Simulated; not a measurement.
KEu3 under changes of volume

One of the cells (50.769 Å³/atom); the others are scaled copies at fixed shape and fractional positions:

```
CELL_PARAMETERS angstrom
0.00000 4.66526 4.66526
4.66526 0.00000 4.66526
4.66526 4.66526 0.00000
ATOMIC_POSITIONS crystal
Eu 0.50000 0.50000 0.50000
Eu 0.75000 0.75000 0.75000
Eu 0.25000 0.25000 0.25000
K 0.00000 0.00000 0.00000
```

The cell comes from a database or a generator and needn't be the stable form of this composition.

* Program: an electronic-structure code
* Functional: PBE
* Potentials or basis: built-in PAW
* Cutoff: 420 eV (not typed: the program's choice for these potentials)
* k mesh: 5 × 5 × 5
* Occupations: fermi-dirac, width 0.05 eV
* Spin: collinear spin, ferromagnetic start
* Starting moments: [7.0, 7.0, 7.0, 0.0] μB

```csv
volume (Å³/atom),energy over the lowest point (meV/atom),pressure (GPa),moment (μB per cell)
47.723,0.88,0.2,22.70
48.738,0.00,0.0,22.62
49.754,0.24,-0.2,22.54
50.769,1.62,-0.3,22.48
51.784,?,?,?
52.800,7.56,-0.6,22.38
53.815,11.97,-0.8,22.34
```

**Question.** What does the run at 51.784 Å³/atom give?

**Answer.** Energy over the lowest point 4.07 meV/atom; pressure -0.5 GPa; moment 22.43 μB per cell.

Worked out: A Birch-Murnaghan fit of order 3 (a polynomial in V^(-2/3)) to the other rows has its minimum at 49.01 Å³/atom with B0 = V·E''(V) = 8.8 GPa (rough, since the energies scatter). It gives 4.08 meV/atom at 51.784 Å³/atom, against the run's 4.07, and -dE/dV = -0.5 GPa, against -0.5. A parabola through the other rows of the moment, of slope -0.0499 μB per Å³/atom there, gives 22.42 μB, against the run's 22.43.

Energies are extrapolated to zero smearing.

Caveats: without U or exact exchange the f levels are misplaced, which can close gaps and shift moments and volumes.

Run times: 7 timed runs behind this (PBE single point; inputs of 4 atoms) took 7.6 to 9.3 s of wall time each (median 8.3 s), on 2 threads of Intel Xeon 6975P-C (Granite Rapids). Launch command: `dft run input.yaml --threads 2 --pin off --max-ram 5120MiB --backend cpu --events-out ev --progress --plain --runs-dir out`. The hosts were shared with other jobs. The program was a development build.
